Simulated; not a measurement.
# HgTe: sliding across a plane

This session takes HgTe and sets out to slide the crystal rigidly across a (0 1 1) plane.

Method: DFT PBE, scalar-relativistic, plane waves, PAW.

2 further runs of the same task are left out: 1 that didn't finish, 1 set aside as unsound or not needed.

**1. Starting point**

Symmetry: Fm-3m, No. 225, cubic system. Conventional cell: a = 6.143 Å, b = 6.143 Å, c = 6.143 Å, α = 90.00°, β = 90.00°, γ = 90.00°. Around Hg (site symmetry m-3m) lie 6 Te at 3.07 Å. Te (site symmetry m-3m) has 6 Hg at 3.07 Å as nearest neighbours.

Coordinates:

```xyz
8
Lattice="6.1432 0.0000 0.0000 0.0000 3.0716 -3.0716 0.0000 6.1432 6.1432" Properties=species:S:1:pos:R:3 pbc="T T T"
Hg    0.0000    3.0716    3.0716
Hg    3.0716    6.1432    3.0716
Hg    0.0000    0.0000    0.0000
Hg    3.0716    3.0716    0.0000
Te    3.0716    3.0716    3.0716
Te    0.0000    6.1432    3.0716
Te    3.0716    0.0000    0.0000
Te    0.0000    3.0716    0.0000
```

It goes back to an entry of the Materials Project, which need not be the stable form.

It is built from the cell relaxed beforehand with the same method (28.98 Å³/atom).

**2. Zero of the scan**

File input.yaml:

```yaml
crystal:
  lattice:
    - [6.1431563459, 0.0, 0.0]
    - [0.0, 3.071578173, -3.071578173]
    - [0.0, 6.1431563459, 6.1431563459]
  atoms:
    - { symbol: Hg, position: [0.0, 0.0, 0.5] }
    - { symbol: Hg, position: [0.5, 0.5, 0.75] }
    - { symbol: Hg, position: [0.0, 0.0, 0.0] }
    - { symbol: Hg, position: [0.5, 0.5, 0.25] }
    - { symbol: Te, position: [0.5, 0.0, 0.5] }
    - { symbol: Te, position: [0.0, 0.5, 0.75] }
    - { symbol: Te, position: [0.5, 0.0, 0.0] }
    - { symbol: Te, position: [0.0, 0.5, 0.25] }
basis:
  ecutwfc: 420
kpoints:
  mp_grid: { grid: [10, 14, 7] }
hamiltonian:
  xc: pbe
scf:
  occupations: { method: gaussian, width: 0.15 }
output:
  forces: true
  stress: true
  eigenvalues: true
```

Launch:

```sh
$ dft run input.yaml --threads 2 --pin off --max-ram 5120MiB --backend cpu --events-out ev --progress --plain --runs-dir out
```

Log, cut to the lines that bear on the results:

```text
Warning: RAYON_NUM_THREADS=2 ignored (pool sized by the plan → 2); use --threads N
[...]
Pseudopotentials: kind: paw
Pseudopotential: Hg, paw, valence charge 20, recommended cutoff 420 eV (normal), Hg.paw
Pseudopotential: Te, paw, valence charge 16, recommended cutoff 420 eV (normal), Te.paw
Functional definition: PBE
[...]
Crystal: 8 atoms, lattice volume = 231.833 Å³
Basis set: ecut = 420 eV, 4527 PW (Γ), exchange–correlation on 90×60×120 points (8 copies of the dense FFT grid, shifted against one another)
Bands: 87, of which v1, the nominal top of the filled ones, is band 72 counted from 1 (71 counted from 0)
Symmetry: 32 space group operations
Space group: Fm-3m (ITA 225), of the structure as read, at distance tolerance 6.1e-5 Å
k-points: 192 of 980
[...]
SCF iter   1: F=—  HF=-83173.821224 eV  |F-HF|=—  |Δ(HF+E_count)|=         —  Δρ=8.73e-4  dr2=2.20e-3  ethr=1.77e-3  ⟨swp⟩=6.3  Hψ=61045  notcnv=0  defer=265
[...]
SCF iter   6: F=-83173.821574 eV  HF=-83173.821574 eV  |F-HF|=1.43e-9  |Δ(HF+E_count)|=   5.79e-8  Δρ=1.06e-6  dr2=1.19e-9  ethr=2.40e-11  ⟨swp⟩=8.6  Hψ=83366  notcnv=0
[...]
SCF converged after 6 iterations
Free energy (F): -83173.821574 eV
[...]
E sigma→0 (E₀):  -83173.794231 eV
Entropy (-TS):   -0.054687 eV (-6.836 meV/atom)
Fermi energy:    10.737736 eV
[...]
--- Forces (eV/Å), atoms counted from 1 ---
  atom   1  Hg     0.00000000    -0.00000000     0.00000000
  atom   2  Hg     0.00000000     0.00000000     0.00000000
  atom   3  Hg     0.00000000    -0.00000000     0.00000000
  atom   4  Hg     0.00000000     0.00000000     0.00000000
  atom   5  Te     0.00000000    -0.00000000     0.00000000
  atom   6  Te    -0.00000000    -0.00000000     0.00000000
  atom   7  Te     0.00000000    -0.00000000     0.00000000
  atom   8  Te    -0.00000000    -0.00000000     0.00000000
[...]
--- Stress (GPa, compression-positive) ---
       -0.069300       0.000000       0.000000
        0.000000       0.011031       0.000000
        0.000000       0.000000       0.011031
  P = ⅓ Tr σ = -0.0157 GPa (-0.157 kbar)
--- Band table (eV; the first three rows and the last of 192) ---
[...]
```

Wall time 69 s (2 threads of AMD EPYC 7B13 (Zen 3), shared host); peak memory 2.3 GiB.

The cell is repeated 4 times, 8 atoms in all. The reference gives a free energy of -83173.8216 eV, pressure -0.02 GPa, largest force 0.000 eV/Å and gap on the mesh none (metal).

**3. Setting up sliding across a plane**

The cut lies on the cell's a–b face, a (0 1 1) plane of area 26.69 Å², between layers 2.17 Å apart (Hg, Te below, Hg, Te above); the cell is 8.7 Å thick. Vector c is tilted by f times 1·a + 0·b (length 6.143 Å) with the atoms' Cartesian places fixed: one unrelaxed fault per cell.

**4. At f = 0.200**

File input.yaml:

```yaml
crystal:
  lattice:
    - [6.1431563459, 0.0, 0.0]
    - [0.0, 3.071578173, -3.071578173]
    - [1.2286312692, 6.1431563459, 6.1431563459]
  atoms:
    - { symbol: Hg, position: [-0.075, 0.0, 0.375] }
    - { symbol: Hg, position: [0.375, 0.5, 0.625] }
    - { symbol: Hg, position: [-0.175, 0.0, 0.875] }
    - { symbol: Hg, position: [0.475, 0.5, 0.125] }
    - { symbol: Te, position: [0.425, 0.0, 0.375] }
    - { symbol: Te, position: [-0.125, 0.5, 0.625] }
    - { symbol: Te, position: [0.325, 0.0, 0.875] }
    - { symbol: Te, position: [-0.025, 0.5, 0.125] }
basis:
  ecutwfc: 420
kpoints:
  mp_grid: { grid: [10, 14, 7] }
hamiltonian:
  xc: pbe
scf:
  occupations: { method: gaussian, width: 0.15 }
output:
  forces: true
  stress: true
  eigenvalues: true
  write_density: true
  write_potential: true
  elf: true
  volumetric_format: npy
```

Launch:

```sh
$ dft run input.yaml --threads 2 --pin off --max-ram 5120MiB --backend cpu --events-out ev --progress --plain --runs-dir out
```

Log, cut to the lines that bear on the results:

```text
Warning: RAYON_NUM_THREADS=2 ignored (pool sized by the plan → 2); use --threads N
[...]
[... 4 set-up lines as earlier in the session ...]
[...]
Crystal: 8 atoms, lattice volume = 231.833 Å³
Basis set: ecut = 420 eV, 4549 PW (Γ), exchange–correlation on 90×60×120 points (8 copies of the dense FFT grid, shifted against one another)
Bands: 87, of which v1, the nominal top of the filled ones, is band 72 counted from 1 (71 counted from 0)
Symmetry: 4 space group operations
Space group: P21/m (ITA 11), of the structure as read, at distance tolerance 6.1e-5 Å
k-points: 288 of 980
[...]
SCF iter   1: F=—  HF=-83173.365203 eV  |F-HF|=—  |Δ(HF+E_count)|=         —  Δρ=1.23e-3  dr2=5.27e-3  ethr=1.77e-3  ⟨swp⟩=6.4  Hψ=90886  notcnv=0  defer=527
[...]
SCF converged after 6 iterations
Free energy (F): -83173.365546 eV
[...]
E sigma→0 (E₀):  -83173.340253 eV
Entropy (-TS):   -0.050586 eV (-6.323 meV/atom)
Fermi energy:    10.796977 eV
[...]
--- Forces (eV/Å), atoms counted from 1 ---
  atom   1  Hg    -0.01166993    -0.01750549    -0.01750549
  atom   2  Hg     0.01166993     0.01750549     0.01750549
  atom   3  Hg    -0.09066779    -0.08155748    -0.08155748
  atom   4  Hg     0.09066779     0.08155748     0.08155748
  atom   5  Te    -0.02090886     0.07974186     0.07974186
  atom   6  Te     0.02090886    -0.07974186    -0.07974186
  atom   7  Te     0.43709515    -0.06958264    -0.06958264
  atom   8  Te    -0.43709515     0.06958264     0.06958264
[...]
--- Stress (GPa, compression-positive) ---
        0.139747      -0.440784      -0.440784
       -0.440784      -0.151060      -0.225655
       -0.440784      -0.225655      -0.151060
  P = ⅓ Tr σ = -0.0541 GPa (-0.541 kbar)
--- Band table (eV; the first three rows and the last of 288) ---
[...]
```

It took 2.6 min on 2 threads of AMD EPYC 7B13 (Zen 3), shared host; peak memory 3.2 GiB.

Density in a lattice plane of the grid's cell (edges 6.14 and 8.77 Å, at 0.000 of the third edge), which holds Hg and Te.

Ten even steps from ' ' (0.02 e/Å³) to '@' (14.44 e/Å³):
```
        ..::..          ::--::  
        ==@@**..      ..++@@##::
        --@@##..      ..==@@##::
          ....          ..--::..
                                
                                
                                
                                
                                
                                
..          ....          ..::--
==        ..##@@--        ::##@@
++..      ..**@@==        ::##@@
::          ..::..          ::--
                                
                                
                                
                                
                                
                                
```
Columns run along the first of these edges and rows up along the second, over one cell in 16 and 20 even steps from the bottom left corner. Atoms in the plane (fractional): Hg at (0.93, 0.38), Hg at (0.82, 0.88), Te at (0.43, 0.38), Te at (0.32, 0.88).

ELF in the same plane.

Ten even steps from ' ' (0.01) to '@' (0.68):
```
----%%##**==**####==--++**##**==
----%%**..    ++##++--**##@@%%**
==--####::    ==##**--++##@@%%**
==::**%%**====**##++--==**####**
--..::##%%%%%%%%##--::----======
..    ::==****++--..  ....::::::
          ......                
          ......            ..  
....  ..--++****==::    ..::::::
--::..--##%%%%%%%%##--..----====
**==--**%%**====**%%**----++####
##++--**%%==    ::##%%====**%%@@
##**--++%%++    ..**%%====**%%@@
**++----%%##++==++##%%==--==**##
==--::..++%%%%%%%%%%**::..----==
::....  ..--++****++::    ..::::
..          ........          ..
        ....                    
    ..==####++--..    ..::::....
..::++%%%%%%%%%%++::::--====--::
```
Columns run along the first of these edges and rows up along the second, over one cell in 16 and 20 even steps from the bottom left corner. Atoms in the plane (fractional): Hg at (0.93, 0.38), Hg at (0.82, 0.88), Te at (0.43, 0.38), Te at (0.32, 0.88).

Both are smooth fields of the valence electrons: close to the nuclei they are not physical.

Outside the cores ELF peaks at 0.65 beside Te, off the lines to its neighbours, 1.3 Å from Te; 0.61 on the Te–Hg line, 1.2 Å from Te.

**5. f = 0.400**

File input.yaml:

```yaml
crystal:
  lattice:
    - [6.1431563459, 0.0, 0.0]
    - [0.0, 3.071578173, -3.071578173]
    - [2.4572625384, 6.1431563459, 6.1431563459]
  atoms:
    - { symbol: Hg, position: [-0.15, 0.0, 0.375] }
    - { symbol: Hg, position: [0.25, 0.5, 0.625] }
    - { symbol: Hg, position: [-0.35, 0.0, 0.875] }
    - { symbol: Hg, position: [0.45, 0.5, 0.125] }
    - { symbol: Te, position: [0.35, 0.0, 0.375] }
    - { symbol: Te, position: [-0.25, 0.5, 0.625] }
    - { symbol: Te, position: [0.15, 0.0, 0.875] }
    - { symbol: Te, position: [-0.05, 0.5, 0.125] }
basis:
  ecutwfc: 420
kpoints:
  mp_grid: { grid: [10, 14, 7] }
hamiltonian:
  xc: pbe
scf:
  occupations: { method: gaussian, width: 0.15 }
output:
  forces: true
  stress: true
  eigenvalues: true
```

Launch:

```sh
$ dft run input.yaml --threads 2 --pin off --max-ram 5120MiB --backend cpu --events-out ev --progress --plain --runs-dir out
```

Log, cut to the lines that bear on the results:

```text
Warning: RAYON_NUM_THREADS=2 ignored (pool sized by the plan → 2); use --threads N
[...]
[... 4 set-up lines as earlier in the session ...]
[...]
Crystal: 8 atoms, lattice volume = 231.833 Å³
Basis set: ecut = 420 eV, 4549 PW (Γ), exchange–correlation on 90×60×128 points (8 copies of the dense FFT grid, shifted against one another)
Bands: 87, of which v1, the nominal top of the filled ones, is band 72 counted from 1 (71 counted from 0)
[... 2 set-up lines as earlier in the session ...]
k-points: 288 of 980
[...]
SCF iter   1: F=—  HF=-83173.485902 eV  |F-HF|=—  |Δ(HF+E_count)|=         —  Δρ=1.44e-3  dr2=1.20e-2  ethr=1.77e-3  ⟨swp⟩=6.5  Hψ=91445  notcnv=0  defer=486
[...]
SCF converged after 6 iterations
Free energy (F): -83173.484554 eV
[...]
E sigma→0 (E₀):  -83173.460553 eV
Entropy (-TS):   -0.048002 eV (-6.000 meV/atom)
Fermi energy:    10.924768 eV
[...]
--- Forces (eV/Å), atoms counted from 1 ---
  atom   1  Hg     0.00269869     0.05624667     0.05624667
  atom   2  Hg    -0.00269869    -0.05624667    -0.05624667
  atom   3  Hg    -0.01295624    -0.02235045    -0.02235045
  atom   4  Hg     0.01295624     0.02235045     0.02235045
  atom   5  Te    -0.00915785     0.13369214     0.13369214
  atom   6  Te     0.00915785    -0.13369214    -0.13369214
  atom   7  Te    -0.37462649    -0.07208137    -0.07208137
  atom   8  Te     0.37462649     0.07208137     0.07208137
[...]
--- Stress (GPa, compression-positive) ---
        0.320988       0.466619       0.466619
        0.466619       0.405110      -0.172942
        0.466619      -0.172942       0.405110
  P = ⅓ Tr σ = 0.3771 GPa (3.771 kbar)
--- Band table (eV; the first three rows and the last of 288) ---
[...]
```

Wall time 1.7 min (2 threads of AMD EPYC 7B13 (Zen 3), shared host); peak memory 3.2 GiB.

**6. Point f = 0.100**

File input.yaml:

```yaml
crystal:
  lattice:
    - [6.1431563459, 0.0, 0.0]
    - [0.0, 3.071578173, -3.071578173]
    - [0.6143156346, 6.1431563459, 6.1431563459]
  atoms:
    - { symbol: Hg, position: [-0.0375, 0.0, 0.375] }
    - { symbol: Hg, position: [0.4375, 0.5, 0.625] }
    - { symbol: Hg, position: [-0.0875, 0.0, 0.875] }
    - { symbol: Hg, position: [0.4875, 0.5, 0.125] }
    - { symbol: Te, position: [0.4625, 0.0, 0.375] }
    - { symbol: Te, position: [-0.0625, 0.5, 0.625] }
    - { symbol: Te, position: [0.4125, 0.0, 0.875] }
    - { symbol: Te, position: [-0.0125, 0.5, 0.125] }
basis:
  ecutwfc: 420
kpoints:
  mp_grid: { grid: [10, 14, 7] }
hamiltonian:
  xc: pbe
scf:
  occupations: { method: gaussian, width: 0.15 }
output:
  forces: true
  stress: true
  eigenvalues: true
  write_density: true
  write_potential: true
  elf: true
  volumetric_format: npy
```

Launch:

```sh
$ dft run input.yaml --threads 2 --pin off --max-ram 5120MiB --backend cpu --events-out ev --progress --plain --runs-dir out
```

Log, cut to the lines that bear on the results:

```text
Warning: RAYON_NUM_THREADS=2 ignored (pool sized by the plan → 2); use --threads N
[...]
[... 4 set-up lines as earlier in the session ...]
[...]
Crystal: 8 atoms, lattice volume = 231.833 Å³
Basis set: ecut = 420 eV, 4551 PW (Γ), exchange–correlation on 90×60×120 points (8 copies of the dense FFT grid, shifted against one another)
Bands: 87, of which v1, the nominal top of the filled ones, is band 72 counted from 1 (71 counted from 0)
[... 2 set-up lines as earlier in the session ...]
k-points: 288 of 980
[...]
SCF iter   1: F=—  HF=-83173.659327 eV  |F-HF|=—  |Δ(HF+E_count)|=         —  Δρ=9.39e-4  dr2=2.54e-3  ethr=1.77e-3  ⟨swp⟩=6.4  Hψ=90879  notcnv=0  defer=502
[...]
SCF converged after 6 iterations
Free energy (F): -83173.659774 eV
[...]
E sigma→0 (E₀):  -83173.632409 eV
Entropy (-TS):   -0.054730 eV (-6.841 meV/atom)
Fermi energy:    10.744989 eV
[...]
--- Forces (eV/Å), atoms counted from 1 ---
  atom   1  Hg    -0.01519856    -0.00594572    -0.00594572
  atom   2  Hg     0.01519856     0.00594572     0.00594572
  atom   3  Hg    -0.02385992    -0.01424043    -0.01424043
  atom   4  Hg     0.02385992     0.01424043     0.01424043
  atom   5  Te    -0.01006830     0.02898286     0.02898286
  atom   6  Te     0.01006830    -0.02898286    -0.02898286
  atom   7  Te     0.47136053    -0.01769017    -0.01769017
  atom   8  Te    -0.47136053     0.01769017     0.01769017
[...]
--- Stress (GPa, compression-positive) ---
       -0.025729      -0.565245      -0.565245
       -0.565245      -0.066096      -0.057404
       -0.565245      -0.057404      -0.066096
  P = ⅓ Tr σ = -0.0526 GPa (-0.526 kbar)
--- Band table (eV; the first three rows and the last of 288) ---
[...]
```

Wall time 2.5 min (2 threads of AMD EPYC 7B13 (Zen 3), shared host); peak memory 3.2 GiB.

Density in a lattice plane of the grid's cell (edges 6.14 and 8.71 Å, at 0.000 of the third edge), which holds Hg and Te.

Ten even steps from '0' (0.02 e/Å³) to '9' (13.72 e/Å³):
```
1000001100000133
4000028930000399
4000028930000389
1000001200000023
0000000000000000
0000000000000000
0000000000000000
0000000000000000
0000000000000000
0000000000000000
2000000210000013
8300003982000049
9300003982000049
3100000110000013
0000000000000000
0000000000000000
0000000000000000
0000000000000000
0000000000000000
0000000000000000
```
Columns run along the first of these edges and rows up along the second, over one cell in 16 and 20 even steps from the bottom left corner. Atoms in the plane (fractional): Hg at (0.96, 0.38), Hg at (0.91, 0.88), Te at (0.46, 0.38), Te at (0.41, 0.88).

ELF in the same plane.

Values, 12 rows by 8 columns:
```
0.49 0.23 0.56 0.08 0.31 0.50 0.32 0.57
0.50 0.23 0.56 0.09 0.27 0.54 0.30 0.56
0.28 0.14 0.45 0.57 0.59 0.35 0.19 0.30
0.09 0.03 0.05 0.16 0.16 0.04 0.03 0.09
0.09 0.03 0.04 0.15 0.16 0.05 0.03 0.09
0.29 0.18 0.34 0.58 0.57 0.47 0.15 0.28
0.56 0.30 0.55 0.27 0.09 0.57 0.24 0.50
0.57 0.32 0.52 0.32 0.07 0.55 0.24 0.49
0.30 0.22 0.24 0.60 0.56 0.55 0.13 0.26
0.10 0.05 0.02 0.11 0.18 0.09 0.02 0.07
0.08 0.03 0.07 0.18 0.12 0.03 0.04 0.09
0.25 0.13 0.57 0.58 0.59 0.24 0.22 0.31
```
Columns run along the first of these edges and rows up along the second, over one cell in 8 and 12 even steps from the bottom left corner. Atoms in the plane (fractional): Hg at (0.96, 0.38), Hg at (0.91, 0.88), Te at (0.46, 0.38), Te at (0.41, 0.88).

Both are smooth fields of the valence electrons: close to the nuclei they are not physical.

The highest ELF values outside the cores: 0.63 beside Te, off the lines to its neighbours, 1.3 Å from Te; 0.61 on the Te–Hg line, 1.3 Å from Te.

**7. All points together**

The scan, with free energies counted from the undisturbed cell:

| f | γ (mJ/m²) | shear traction (GPa) |
| --- | --- | --- |
| 0.000 | 0 | 0.0 |
| 0.100 | 97 | 2.9 |
| 0.200 | 274 | 2.2 |
| 0.400 | 202 | -2.4 |

Not run, since symmetry makes them alike: 0.600 repeats 0.400, 0.800 repeats 0.200. Energy, pressure and gap are the same there.

**8. Outcome**

| quantity | value |
| --- | --- |
| highest fault energy sampled | 274 mJ/m² at f = 0.200 |
| largest shear traction sampled | 2.9 GPa |

In words: Of the points run, the one at f = 0.200 is highest, 274 mJ/m². The values are for rigid blocks: relaxation normal to the plane would bring them down. Spin-orbit coupling is left out for Hg, Te.
